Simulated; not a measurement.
# C₂H₅AlO: a spread of methods and bases

How do the results and run time of C₂H₅AlO respond when the settings are drawn wide?

Computed with an electronic-structure code, Gaussian basis. Level: the settings change from run to run.

### 1 The molecule

The structure was relaxed beforehand with PBE0-D4 in a triple-zeta def2 set.

SMILES `[CH3][Al]1[CH2][O]1`, 9 atoms, charge 0, spin multiplicity 1.

Atoms are counted from 1 here; the program's logs count them from 0.

Bond lengths: C1–Al2 1.934 Å, C1–H5 1.093 Å, C1–H6 1.091 Å, C1–H7 1.094 Å, Al2–C3 1.883 Å, Al2–O4 1.707 Å, C3–O4 1.488 Å, C3–H8 1.091 Å, C3–H9 1.091 Å. Angles: Al2–C1–H5 110.3°, Al2–C1–H6 112.2°, Al2–C1–H7 110.1°, H5–C1–H6 108.5°, H5–C1–H7 107.6°, H6–C1–H7 108.1°, C1–Al2–C3 171.7°, C1–Al2–O4 139.6°, C3–Al2–O4 48.7°, Al2–C3–O4 59.5°, Al2–C3–H8 123.8°, Al2–C3–H9 123.8°, O4–C3–H8 112.4°, O4–C3–H9 112.4°, H8–C3–H9 110.7°, Al2–O4–C3 71.8°.

### 2 PBEsol/aug-cc-pVDZ

Set apart from the defaults: atoms shaken by 0.08 Å, density fitting with cc-pVTZ-jkfit, finite nuclei, D4 dispersion.

in.yaml

```yaml
crystal:
  periodic: [false, false, false]
  atoms:
    - {symbol: C, position_ang: [-0.683626, 1.364270, -1.128112]}
    - {symbol: Al, position_ang: [0.077755, 0.002560, 0.026012]}
    - {symbol: C, position_ang: [0.707730, -1.242948, 1.424748]}
    - {symbol: O, position_ang: [0.847719, -1.653298, -0.154768]}
    - {symbol: H, position_ang: [-0.063363, 1.559349, -1.852557]}
    - {symbol: H, position_ang: [-0.872501, 2.391875, -0.529095]}
    - {symbol: H, position_ang: [-1.660969, 0.859976, -1.488504]}
    - {symbol: H, position_ang: [0.023200, -2.017083, 1.893130]}
    - {symbol: H, position_ang: [1.698843, -1.066152, 1.770642]}
basis:
  gaussian: {orbitals: aug-cc-pVDZ, fitting: {mean_field: cc-pVTZ-jkfit}, nuclear_model: gaussian}
hamiltonian: {xc: {name: PBEsol}, dispersion: d4}
```

Launch:

```console
$ dft run in.yaml --threads 2 --pin off --events-out ev --progress --plain --max-ram 4352MiB
```

The log of the run:

```text
Functional definition: PBEsol
  name "PBEsol"
  cite "Perdew et al., Phys. Rev. Lett. 100, 136406 (2008) doi:10.1103/PhysRevLett.100.136406"
  cite "Perdew, Burke & Ernzerhof, Phys. Rev. Lett. 77, 3865 (1996) doi:10.1103/PhysRevLett.77.3865"
  parent pbesol
  exchange = pbesol_x
  correlation = pbesol_c
508 factors; integrals over basis functions are off by at most 3.4e-1 eV
mean field evaluation 1: about -10739.1854 eV, gradient 9.1e1 eV
mean field evaluation 2: about -10596.2871 eV, gradient 2.2e2 eV
mean field evaluation 4: about -10759.7722 eV, gradient 9.0e0 eV
mean field evaluation 8: about -10760.0247 eV, gradient 7.0e-1 eV
mean field evaluation 16: about -10760.0268 eV, gradient 4.2e-5 eV
mean field -10760.02676017 eV, -395.4236900282 hartree, gradient 4.2e-5 eV, S^2 0.000000; 0 other end points of the search recorded, 0 dependent functions left out
reference -10760.02684577 eV, -395.4236931740 hartree; 19, 19 occupied and 122, 122 virtual orbitals, 508 factors
Total energy: -10760.07084576 eV, -395.4253101437 hartree
```

It took 1.5 s on 2 threads of Arm Neoverse V2, shared host.

### 3 RPBE/aug-cc-pVTZ

Options: atoms shaken by 0.15 Å, D4 dispersion, the search for lower states set to full.

in.yaml

```yaml
crystal:
  periodic: [false, false, false]
  atoms:
    - {symbol: C, position_ang: [-0.669056, 1.507934, -0.970743]}
    - {symbol: Al, position_ang: [0.202762, -0.113435, 0.217617]}
    - {symbol: C, position_ang: [0.655125, -1.085278, 1.417747]}
    - {symbol: O, position_ang: [0.770325, -1.577025, -0.093693]}
    - {symbol: H, position_ang: [0.029514, 1.672911, -1.597077]}
    - {symbol: H, position_ang: [-0.872536, 2.277186, -0.740293]}
    - {symbol: H, position_ang: [-1.626628, 0.868213, -1.385053]}
    - {symbol: H, position_ang: [0.342274, -1.851329, 1.971964]}
    - {symbol: H, position_ang: [1.679601, -1.117381, 1.836675]}
basis:
  gaussian: {orbitals: aug-cc-pVTZ}
hamiltonian: {xc: {name: RPBE}, dispersion: d4}
scf: {lower_state_search: full}
output: {forces: true}
```

Launched as before.

The log of the run, cut to the lines that bear on the results:

```text
Functional definition: RPBE
  name "RPBE"
  cite "Hammer, Hansen & Nørskov, Phys. Rev. B 59, 7413 (1999) doi:10.1103/PhysRevB.59.7413"
  cite "Perdew, Burke & Ernzerhof, Phys. Rev. Lett. 77, 3865 (1996) doi:10.1103/PhysRevLett.77.3865"
[...]
1285 factors; their error is unknown
[...]
mean field -10795.29872276 eV, -396.7199107452 hartree, gradient 2.2e-5 eV, S^2 0.000000; 0 other end points of the search recorded, 0 dependent functions left out
[...]
reference -10795.29878703 eV, -396.7199131069 hartree; 19, 19 occupied and 284, 284 virtual orbitals, 1285 factors
Total energy: -10795.81357675 eV, -396.7388312804 hartree
Atom 0 at    -0.669056     1.507934    -0.970743 Å, force    -0.719457   -21.632326    -1.045456 eV/Å
Atom 1 at     0.202762    -0.113435     0.217617 Å, force    -5.157602    10.961476    -7.070917 eV/Å
Atom 2 at     0.655125    -1.085278     1.417747 Å, force     5.164033    -3.785801     4.741825 eV/Å
Atom 3 at     0.770325    -1.577025    -0.093693 Å, force     1.310332    -3.186319    -0.412722 eV/Å
Atom 4 at     0.029514     1.672911    -1.597077 Å, force     5.003702     0.268364    -5.520273 eV/Å
Atom 5 at    -0.872536     2.277186    -0.740293 Å, force    -5.647336    18.007332     6.839349 eV/Å
Atom 6 at    -1.626628     0.868213    -1.385053 Å, force     2.233305     1.670195     0.470426 eV/Å
Atom 7 at     0.342274    -1.851329     1.971964 Å, force    -2.572550    -3.094672     2.249389 eV/Å
Atom 8 at     1.679601    -1.117381     1.836675 Å, force     0.385573     0.791752    -0.251622 eV/Å
Dipole moment:    -0.099940     0.428624     0.153888 e Å
```

It took 6.5 s on 2 threads of Arm Neoverse V2, shared host; peak memory 0.53 GiB.

Largest force 21.670 eV/Å, dipole 2.24 D.

### 4 B3LYP5/6-31++G**

Options: unrestricted orbitals, the search for lower states set to full.

in.yaml

```yaml
crystal:
  periodic: [false, false, false]
  atoms:
    - {symbol: C, position_ang: [-0.670851, 1.320193, -1.081511]}
    - {symbol: Al, position_ang: [0.051345, -0.076663, 0.044160]}
    - {symbol: C, position_ang: [0.678725, -1.280205, 1.349332]}
    - {symbol: O, position_ang: [0.789341, -1.609532, -0.097895]}
    - {symbol: H, position_ang: [0.039713, 1.575000, -1.872095]}
    - {symbol: H, position_ang: [-0.900203, 2.225968, -0.517471]}
    - {symbol: H, position_ang: [-1.591178, 0.976783, -1.562074]}
    - {symbol: H, position_ang: [0.038540, -1.980490, 1.887682]}
    - {symbol: H, position_ang: [1.653168, -1.197355, 1.832773]}
basis:
  gaussian: {orbitals: "6-31++G**"}
magnetization: {spin_polarized: true, initial_magnetization: 0}
hamiltonian: {xc: {name: B3LYP5}}
scf: {lower_state_search: full}
output: {forces: true}
```

Same command.

The log of the run, cut to the lines that bear on the results:

```text
Functional definition: B3LYP5
  name "B3LYP5"
  cite "Stephens, Devlin, Chabalowski & Frisch, J. Phys. Chem. 98, 11623 (1994) doi:10.1021/j100096a001"
  cite "Becke, Phys. Rev. A 38, 3098 (1988) doi:10.1103/PhysRevA.38.3098"
  cite "Lee, Yang & Parr, Phys. Rev. B 37, 785 (1988) doi:10.1103/PhysRevB.37.785"
  cite "Vosko, Wilk & Nusair, Can. J. Phys. 58, 1200 (1980) doi:10.1139/p80-159"
[...]
976 factors; integrals over basis functions are off by at most 1.0e-3 eV
[...]
mean field -10795.60301500 eV, -396.7310932788 hartree, gradient 7.5e-5 eV, S^2 0.000000; 0 other end points of the search recorded, 0 dependent functions left out
[...]
reference -10795.60334013 eV, -396.7311052269 hartree; 19, 19 occupied and 91, 91 virtual orbitals, 976 factors
Total energy: -10795.60334013 eV, -396.7311052269 hartree
Atom 0 at    -0.670851     1.320193    -1.081511 Å, force    -0.036730     0.069709    -0.074591 eV/Å
Atom 1 at     0.051345    -0.076663     0.044160 Å, force    -0.323093     0.672087    -0.035145 eV/Å
Atom 2 at     0.678725    -1.280205     1.349332 Å, force     0.043480    -0.049106     0.585034 eV/Å
Atom 3 at     0.789341    -1.609532    -0.097895 Å, force     0.318342    -0.690750    -0.479274 eV/Å
Atom 4 at     0.039713     1.575000    -1.872095 Å, force     0.056675     0.032260    -0.079318 eV/Å
Atom 5 at    -0.900203     2.225968    -0.517471 Å, force    -0.020484     0.080357     0.045947 eV/Å
Atom 6 at    -1.591178     0.976783    -1.562074 Å, force    -0.085919    -0.020696    -0.051921 eV/Å
Atom 7 at     0.038540    -1.980490     1.887682 Å, force    -0.043818    -0.080057     0.047032 eV/Å
Atom 8 at     1.653168    -1.197355     1.832773 Å, force     0.091547    -0.013804     0.042235 eV/Å
Dipole moment:    -0.308277     0.631441    -0.021073 e Å
```

Run time: 4.5 s. Hardware: 2 threads of Arm Neoverse V2, shared host.

Largest force 0.899 eV/Å, dipole 3.38 D, ⟨S²⟩ 0.000.

### 5 PBE0-DH/6-31G

This run has multiplicity 3, relativity set to none.

Edit in.yaml of step 4 so:

```diff
@@ -13,6 +13,5 @@
 basis:
-  gaussian: {orbitals: "6-31++G**"}
-magnetization: {spin_polarized: true, initial_magnetization: 0}
-hamiltonian: {xc: {name: B3LYP5}}
-scf: {lower_state_search: full}
+  gaussian: {orbitals: 6-31G}
+magnetization: {spin_polarized: true, initial_magnetization: 2}
+hamiltonian: {xc: {name: PBE0-DH}, pseudopotentials: {relativity: none}}
 output: {forces: true}
```

Same command.

The log of the run, cut to the lines that bear on the results:

```text
Functional definition: PBE0-DH
  name "PBE0-DH"
  cite "Brémond & Adamo, J. Chem. Phys. 135, 024106 (2011) doi:10.1063/1.3604569"
  cite "Perdew, Burke & Ernzerhof, Phys. Rev. Lett. 77, 3865 (1996) doi:10.1103/PhysRevLett.77.3865"
[...]
627 factors; integrals over basis functions are off by at most 2.2e-4 eV
[...]
mean field -10781.23312427 eV, -396.2030095345 hartree, gradient 5.8e-6 eV, S^2 2.010222; 2 other end points of the search recorded, 0 dependent functions left out
8 core orbitals not correlated: weight in the atoms' cores, before any rotation towards them, 1.000 or more for the frozen orbitals, at most 0.000 for the correlated occupied ones
reference -10781.23314641 eV, -396.2030103484 hartree; 12, 10 occupied and 30, 32 virtual orbitals, 627 factors
second order -11.69567890 eV of doubles, -0.00000000 eV of singles
[...]
Total energy: -10782.69510628 eV, -396.2567363824 hartree
Atom 0 at    -0.670851     1.320193    -1.081511 Å, force    -0.208350     0.180499    -1.372197 eV/Å
Atom 1 at     0.051345    -0.076663     0.044160 Å, force    -3.151240     6.666153    -2.192903 eV/Å
Atom 2 at     0.678725    -1.280205     1.349332 Å, force     3.243706    -6.630612     2.024448 eV/Å
Atom 3 at     0.789341    -1.609532    -0.097895 Å, force     0.663031    -1.300090     1.832801 eV/Å
Atom 4 at     0.039713     1.575000    -1.872095 Å, force     0.098984     0.170802    -0.228193 eV/Å
Atom 5 at    -0.900203     2.225968    -0.517471 Å, force     0.131281    -0.226565     0.246468 eV/Å
Atom 6 at    -1.591178     0.976783    -1.562074 Å, force    -0.210035    -0.000375    -0.116438 eV/Å
Atom 7 at     0.038540    -1.980490     1.887682 Å, force    -0.474558     0.464601    -0.089605 eV/Å
Atom 8 at     1.653168    -1.197355     1.832773 Å, force    -0.092819     0.675586    -0.104381 eV/Å
Dipole moment:     0.046060    -0.133001     0.172874 e Å
```

It took 5.5 s on 2 threads of Arm Neoverse V2, shared host.

Largest force 7.693 eV/Å, dipole 1.07 D, ⟨S²⟩ 2.010.

### 6 B3LYP5/def2-SVP

This run has unrestricted orbitals, the search for lower states set to off.

Edit in.yaml of step 5 so:

```diff
@@ -13,5 +13,5 @@
 basis:
-  gaussian: {orbitals: 6-31G}
-magnetization: {spin_polarized: true, initial_magnetization: 2}
-hamiltonian: {xc: {name: PBE0-DH}, pseudopotentials: {relativity: none}}
-output: {forces: true}
+  gaussian: {orbitals: def2-SVP}
+magnetization: {spin_polarized: true, initial_magnetization: 0}
+hamiltonian: {xc: {name: B3LYP5}}
+scf: {lower_state_search: off}
```

The command is unchanged.

The log of the run, cut to the lines that bear on the results:

```text
Functional definition: B3LYP5
  name "B3LYP5"
  cite "Stephens, Devlin, Chabalowski & Frisch, J. Phys. Chem. 98, 11623 (1994) doi:10.1021/j100096a001"
  cite "Becke, Phys. Rev. A 38, 3098 (1988) doi:10.1103/PhysRevA.38.3098"
  cite "Lee, Yang & Parr, Phys. Rev. B 37, 785 (1988) doi:10.1103/PhysRevB.37.785"
  cite "Vosko, Wilk & Nusair, Can. J. Phys. 58, 1200 (1980) doi:10.1139/p80-159"
[...]
842 factors; integrals over basis functions are off by at most 1.3e-3 eV
[...]
mean field -10790.27419685 eV, -396.5352628236 hartree, gradient 2.7e-6 eV, S^2 0.000000; 0 other end points of the search recorded, 0 dependent functions left out
reference -10790.27442941 eV, -396.5352713702 hartree; 19, 19 occupied and 66, 66 virtual orbitals, 842 factors
Total energy: -10790.27442941 eV, -396.5352713702 hartree
Checks for a lower state left out: stability, starts, cluster_reference, orbital_swaps, neighbouring_geometries, increment
```

Wall time 1.1 s (2 threads of Arm Neoverse V2, shared host).

⟨S²⟩ 0.000.

(Part 1 of 2 ends here.)
